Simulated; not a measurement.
Molecular dynamics of CdCu$_{2}$GeSe$_{4}$

Input file:

```yaml
accuracy: low
crystal:
  lattice:
    - [5.834388, 0.0, 0.0]
    - [0.0, 5.834388, 0.0]
    - [0.0, 0.0, 11.234984]
  atoms:
    - { symbol: Cd, position: [0.0, 0.0, 0.0] }
    - { symbol: Cu, position: [0.0, 0.5, 0.25] }
    - { symbol: Cu, position: [0.5, 0.0, 0.25] }
    - { symbol: Ge, position: [0.0, 0.0, 0.5] }
    - { symbol: Se, position: [0.23154, 0.76846, 0.636155] }
    - { symbol: Se, position: [0.23154, 0.23154, 0.363845] }
    - { symbol: Se, position: [0.26846, 0.26846, 0.863845] }
    - { symbol: Se, position: [0.76846, 0.23154, 0.636155] }
    - { symbol: Cd, position: [0.5, 0.5, 0.5] }
    - { symbol: Cu, position: [0.5, 0.0, 0.75] }
    - { symbol: Cu, position: [0.0, 0.5, 0.75] }
    - { symbol: Ge, position: [0.5, 0.5, 0.0] }
    - { symbol: Se, position: [0.73154, 0.26846, 0.136155] }
    - { symbol: Se, position: [0.73154, 0.73154, 0.863845] }
    - { symbol: Se, position: [0.76846, 0.76846, 0.363845] }
    - { symbol: Se, position: [0.26846, 0.73154, 0.136155] }
basis:
  ecutwfc: 420.0
kpoints:
  mp_grid: { grid: [2, 2, 1] }
hamiltonian:
  xc: pbe
scf:
  occupations: { method: fermi_dirac, width: 0.05 }
  lower_state_search: "off"
md:
  timestep: 3
  n_steps: 180
  ensemble: nvt_nose_hoover
  temperature: 1500.0
  initial_velocities: maxwell_boltzmann
  seed: 752696
  nose_hoover: { tau: 100.0, chain_length: 3 }
```

Run as:

```bash
$ dft run input.yaml --threads 2 --pin off --max-ram 5120MiB --backend cpu --events-out ev --progress --plain --runs-dir out
```

It starts from a structure without forces on its atoms.

Output, in part (step lines):

```
md step     0: t =     0.00 fs  T =  1500.0 K  F+E_penalty+E_count = -95357.13445358 eV  E_kin = 2.908350 eV  conserved = -95354.22610360 eV  (8 SCF iters)
md step     1: t =     3.00 fs  T =  1487.7 K  F+E_penalty+E_count = -95357.11063817 eV  E_kin = 2.884426 eV  conserved = -95354.22621728 eV  (11 SCF iters)
md step     2: t =     6.00 fs  T =  1449.4 K  F+E_penalty+E_count = -95357.03641762 eV  E_kin = 2.810230 eV  conserved = -95354.22625094 eV  (11 SCF iters)
md step     3: t =     9.00 fs  T =  1385.6 K  F+E_penalty+E_count = -95356.91240894 eV  E_kin = 2.686541 eV  conserved = -95354.22616406 eV  (11 SCF iters)
md step     4: t =    12.00 fs  T =  1297.9 K  F+E_penalty+E_count = -95356.74150867 eV  E_kin = 2.516510 eV  conserved = -95354.22587961 eV  (11 SCF iters)
md step     5: t =    15.00 fs  T =  1189.7 K  F+E_penalty+E_count = -95356.52999106 eV  E_kin = 2.306711 eV  conserved = -95354.22529504 eV  (7 SCF iters)
md step     6: t =    18.00 fs  T =  1066.8 K  F+E_penalty+E_count = -95356.28888607 eV  E_kin = 2.068424 eV  conserved = -95354.22432539 eV  (5 SCF iters)
md step     7: t =    21.00 fs  T =   937.9 K  F+E_penalty+E_count = -95356.03498405 eV  E_kin = 1.818523 eV  conserved = -95354.22298300 eV  (6 SCF iters)
[... lines left out ...]
md step   179: t =   537.00 fs  T =  1604.0 K  F+E_penalty+E_count = -95352.74536006 eV  E_kin = 3.109928 eV  conserved = -95354.21894118 eV  (5 SCF iters)
md step   180: t =   540.00 fs  T =  1572.7 K  F+E_penalty+E_count = -95352.67359274 eV  E_kin = 3.049401 eV  conserved = -95354.21811193 eV  (11 SCF iters)
```

The steps, from the saved trajectory:

```
time (fs)  T (K)  potential energy less start (eV)  conserved less start (meV/atom)
        0   1500                             0.000                             0.00
       18   1067                             0.846                             0.11
       36    574                             1.834                             0.36
       54    803                             1.466                             0.16
       72   1017                             1.221                             0.19
       90   1042                             1.406                             0.16
      108    740                             2.204                             0.31
      126    602                             2.616                             0.26
      144    620                             2.707                             0.32
      162    761                             2.558                             0.26
      180    863                             2.497                             0.33
      198   1013                             2.364                             0.31
      216   1152                             2.277                             0.26
      234   1079                             2.612                             0.30
      252   1171                             2.623                             0.28
      270   1406                             2.406                             0.34
      288   1492                             2.482                             0.39
      306   1578                             2.543                             0.40
      324   1638                             2.634                             0.44
      342   1690                             2.712                             0.35
      360   1455                             3.311                             0.43
      378   1144                             4.031                             0.53
      396   1213                             4.032                             0.58
      414   1768                             3.149                             0.34
      432   1867                             3.169                             0.31
      450   1307                             4.394                             0.63
      468   1327                             4.471                             0.57
      486   1881                             3.560                             0.34
      504   1844                             3.781                             0.39
      522   1585                             4.369                             0.53
      540   1573                             4.461                             0.50
```

All steps were run. The conserved energy stayed within 0.72 meV per atom of its start (net change 0.5 meV per atom), so the integration is sound. A run of 0.54 ps of so small a system gives no equilibrium averages. Limits of this set-up: coarse k mesh, low accuracy level.

Mean squared displacements from the first frame to the last, about the centre of mass: Cd 0.62 Å², Cu 1.41 Å², Ge 0.21 Å², Se 0.25 Å².

Last frame:

```xyz
16
Lattice="5.8344 0.0000 0.0000 0.0000 5.8344 0.0000 0.0000 0.0000 11.2350" Properties=species:S:1:pos:R:3
Cd -0.083 -0.523 -0.665
Cu -0.009 2.998 3.120
Cu 2.121 1.071 1.831
Ge 0.282 -0.064 5.421
Se 1.658 4.710 7.146
Se 1.754 1.203 4.486
Se 1.034 1.670 10.217
Se 4.591 1.241 7.381
Cd 3.588 2.787 5.839
Cu 2.604 0.468 9.087
Cu 0.792 2.077 7.570
Ge 2.546 3.129 0.328
Se 4.637 1.450 1.429
Se 3.814 4.030 9.662
Se 4.354 4.605 4.212
Se 1.002 4.594 1.610
```

Run time: 16 min on 2 threads of Arm Neoverse V2, on a shared host, peak memory 1.2 GiB.
